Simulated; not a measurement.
# CH6BClSi: inputs that go wrong

3 inputs were typed for CH6BClSi. Each is run as it stands; the log then has to tell whether the result can be used.

Method: the settings change from run to run; program: unnamed code, Gaussian basis.

## (1) The relaxed structure

The structure was relaxed beforehand with PBE0-D4 in a triple-zeta def2 set.

10 atoms, charge 0, spin multiplicity 1.

Atoms are counted from 1 here; the program's logs count them from 0.

Bond lengths: B1–C2 1.538 Å, B1–H5 1.197 Å, B1–H6 1.197 Å, C2–Si3 1.876 Å, C2–H7 1.095 Å, C2–H8 1.095 Å, Si3–Cl4 2.058 Å, Si3–H9 1.481 Å, Si3–H10 1.481 Å. Angles: C2–B1–H5 120.6°, C2–B1–H6 120.7°, H5–B1–H6 118.6°, B1–C2–Si3 109.7°, B1–C2–H7 114.0°, B1–C2–H8 114.0°, Si3–C2–H7 103.9°, Si3–C2–H8 103.9°, H7–C2–H8 110.3°, C2–Si3–Cl4 108.7°, C2–Si3–H9 111.6°, C2–Si3–H10 111.5°, Cl4–Si3–H9 107.3°, Cl4–Si3–H10 107.3°, H9–Si3–H10 110.2°.

## (2) Try 1

The input, in.yaml:

```yaml
crystal:
  periodic: [true, true, true]
  atoms:
    - {symbol: B, position_ang: [-1.284820, 0.950477, 0.110894]}
    - {symbol: C, position_ang: [-0.599051, -0.351399, -0.337513]}
    - {symbol: Si, position_ang: [1.205650, -0.325866, 0.174832]}
    - {symbol: Cl, position_ang: [2.091277, -2.078547, -0.442384]}
    - {symbol: H, position_ang: [-1.282489, 1.916230, -0.596570]}
    - {symbol: H, position_ang: [-1.780712, 1.036514, 1.197098]}
    - {symbol: H, position_ang: [-0.562170, -0.484119, -1.423748]}
    - {symbol: H, position_ang: [-0.995478, -1.252032, 0.142519]}
    - {symbol: H, position_ang: [1.353082, -0.251379, 1.646545]}
    - {symbol: H, position_ang: [1.937811, 0.788921, -0.468771]}
basis:
  gaussian: {orbitals: def2-SVPD, fitting: {mean_field: cc-pVTZ-jkfit}}
hamiltonian: {xc: {name: B3LYP}}
```

The run is started by

```sh
$ dft run in.yaml --threads 2 --pin off --events-out ev --progress --plain --max-ram 4352MiB
```

The log of the run:

```text
Error: YAML parse error: error: line 2 column 3: crystal: missing field `lattice` (a structure is typed as `lattice` and `atoms`, a molecule's as `atoms` in Å alone, or read from a run's directory, `checkpoint`)
 --> <input>:2:3
  |
1 | crystal:
2 |   periodic: [true, true, true]
  |   ^ crystal: missing field `lattice` (a structure is typed as `lattice` and `atoms`, a molecule's as `atoms` in Å alone, or read from a run's directory, `checkpoint`)
3 |   atoms:
4 |     - {symbol: B, position_ang: [-1.284820, 0.950477, 0.110894]}
  |
```

Wall time 0.05 s (2 threads of Arm Neoverse V1, shared host).

Diagnosis: Refused before any calculation. The molecule is marked periodic without a cell. Fix: set periodic to false, or give a lattice.

## (3) Try 2

The input, in.yaml:

```yaml
crystal:
  periodic: [false, false, false]
  atoms:
    - {symbol: B, position_ang: [-2.662886, 2.083018, -0.370138]}
    - {symbol: C, position_ang: [-1.063368, -1.426432, -0.314664]}
    - {symbol: Si, position_ang: [2.452936, -0.203806, 0.355259]}
    - {symbol: Cl, position_ang: [4.086657, -4.435808, -1.153173]}
    - {symbol: H, position_ang: [-2.427156, 4.262762, -0.957873]}
    - {symbol: H, position_ang: [-4.046055, 2.591856, 2.485259]}
    - {symbol: H, position_ang: [-1.352607, -1.342610, -3.029008]}
    - {symbol: H, position_ang: [-2.125216, -2.429380, 0.021121]}
    - {symbol: H, position_ang: [3.203994, -0.450722, 3.265576]}
    - {symbol: H, position_ang: [3.648496, 1.662975, -1.180959]}
basis:
  gaussian: {orbitals: cc-pVTZ, final_grid: {core_spheres: 8, valence_spheres: 7, degree: 23}}
hamiltonian: {xc: {name: revPBE}}
scf: {lower_state_search: off}
```

The command is unchanged.

The log of the run:

```text
Functional definition: revPBE
  name "revPBE"
  cite "Zhang & Yang, Phys. Rev. Lett. 80, 890 (1998) doi:10.1103/PhysRevLett.80.890"
  cite "Perdew, Burke & Ernzerhof, Phys. Rev. Lett. 77, 3865 (1996) doi:10.1103/PhysRevLett.77.3865"
  parameter kappa = 1.245
  parameter beta = 0.06672455060314922
  exchange = pbe_x(kappa = kappa, mu = beta*pi^2/3)
  correlation = pbe_c(beta = beta)
these checks for a lower state are left out or cut short: stability, starts, cluster_reference, orbital_swaps, neighbouring_geometries, increment
1284 factors; their error is unknown
mean field evaluation 1: about -22161.4561 eV, gradient 4.3e1 eV
mean field evaluation 2: about -21795.1217 eV, gradient 1.9e2 eV
mean field evaluation 4: about -22036.1043 eV, gradient 1.2e2 eV
mean field evaluation 8: about -22178.1431 eV, gradient 8.8e0 eV
mean field evaluation 16: about -22178.5532 eV, gradient 1.9e-2 eV
mean field -22178.55327116 eV, -815.0467995516 hartree, gradient 4.3e-6 eV, S^2 0.000000; 0 other end points of the search recorded, 0 dependent functions left out
reference -22178.55338131 eV, -815.0468035997 hartree; 24, 24 occupied and 188, 188 virtual orbitals, 1284 factors
Total energy: -22178.55338131 eV, -815.0468035997 hartree
Checks for a lower state left out: stability, starts, cluster_reference, orbital_swaps, neighbouring_geometries, increment
```

Run time: 2.6 s. Hardware: 2 threads of Arm Neoverse V1, shared host.

What is wrong: It ended without an error, which proves nothing about the input. The geometry is stretched to more than twice its size. The shortest distance is 1.50 Å (C2–H8), against 1.09 Å in the relaxed molecule. Its coordinates are also moved off the relaxed structure. Its energy is no property of the relaxed molecule. Cure: use the relaxed coordinates.

## (4) Try 3

The input, in.yaml:

```yaml
crystal:
  periodic: [false, false, false]
  atoms:
    - {symbol: B, position_ang: [-2.826604, 2.091049, 0.243966]}
    - {symbol: C, position_ang: [-1.317913, -0.773078, -0.742529]}
    - {symbol: Si, position_ang: [2.652431, -0.716906, 0.384630]}
    - {symbol: Cl, position_ang: [4.600809, -4.572802, -0.973245]}
    - {symbol: H, position_ang: [-2.821475, 4.215707, -1.312454]}
    - {symbol: H, position_ang: [-3.917567, 2.280330, 2.633616]}
    - {symbol: H, position_ang: [-1.236775, -1.065061, -3.132247]}
    - {symbol: H, position_ang: [-2.190052, -2.754471, 0.313542]}
    - {symbol: H, position_ang: [2.976780, -0.553033, 3.622399]}
    - {symbol: H, position_ang: [4.263183, 1.735626, -1.031297]}
basis:
  gaussian: {orbitals: pcseg-2}
magnetization: {spin_polarized: true, initial_magnetization: 2}
hamiltonian: {xc: {name: rPW86-PBE}}
output: {forces: true}
```

The command is unchanged.

The log of the run:

```text
Functional definition: rPW86-PBE
  name "rPW86-PBE"
  cite "Murray, Lee & Langreth, J. Chem. Theory Comput. 5, 2754 (2009) doi:10.1021/ct900365q"
  cite "Perdew, Burke & Ernzerhof, Phys. Rev. Lett. 77, 3865 (1996) doi:10.1103/PhysRevLett.77.3865"
  parent pbe
  exchange = rpw86_x
  correlation = pbe_c
1178 factors; their error is unknown
mean field evaluation 1: about -22193.1043 eV, gradient 2.5e1 eV
mean field evaluation 2: about -21841.6389 eV, gradient 1.4e2 eV
mean field evaluation 4: about -22089.5176 eV, gradient 7.6e1 eV
mean field evaluation 8: about -22203.9746 eV, gradient 5.2e0 eV
mean field evaluation 16: about -22205.0742 eV, gradient 6.5e-2 eV
mean field evaluation 32: about -22205.1247 eV, gradient 6.7e-1 eV
mean field evaluation 64: about -22181.9699 eV, gradient 4.7e1 eV
mean field evaluation 96: about -22205.2691 eV, gradient 9.7e-3 eV
Error: SIGTERM received: run cancelled behind 124 evaluations of the mean field
```

It took 91 s on 2 threads of Arm Neoverse V1, shared host.

Diagnosis: Time ran out. The geometry is stretched to more than twice its size. The shortest distance is 2.41 Å (C2–H8), against 1.09 Å in the relaxed molecule. It also asks for charge 0 and multiplicity 3, another species or state than the molecule above. Fix: use the relaxed coordinates, and set charge and spin to those of the species named.

## (5) How the tries ended

```csv
try,level,ended,cause,time
1,B3LYP/def2-SVPD,refused,the molecule is marked periodic without a cell,0.05 s
2,revPBE/cc-pVTZ,converged,the geometry is stretched to more than twice its size,2.6 s
3,rPW86-PBE/pcseg-2,timeout,the geometry is stretched to more than twice its size,91 s
```

**Reading.** 1 refused, 1 converged, 1 timeout. A refusal costs next to no computing time. The dangerous case is the input that converges on a wrong geometry, charge, spin, basis or grid: often only a look at the input shows it.
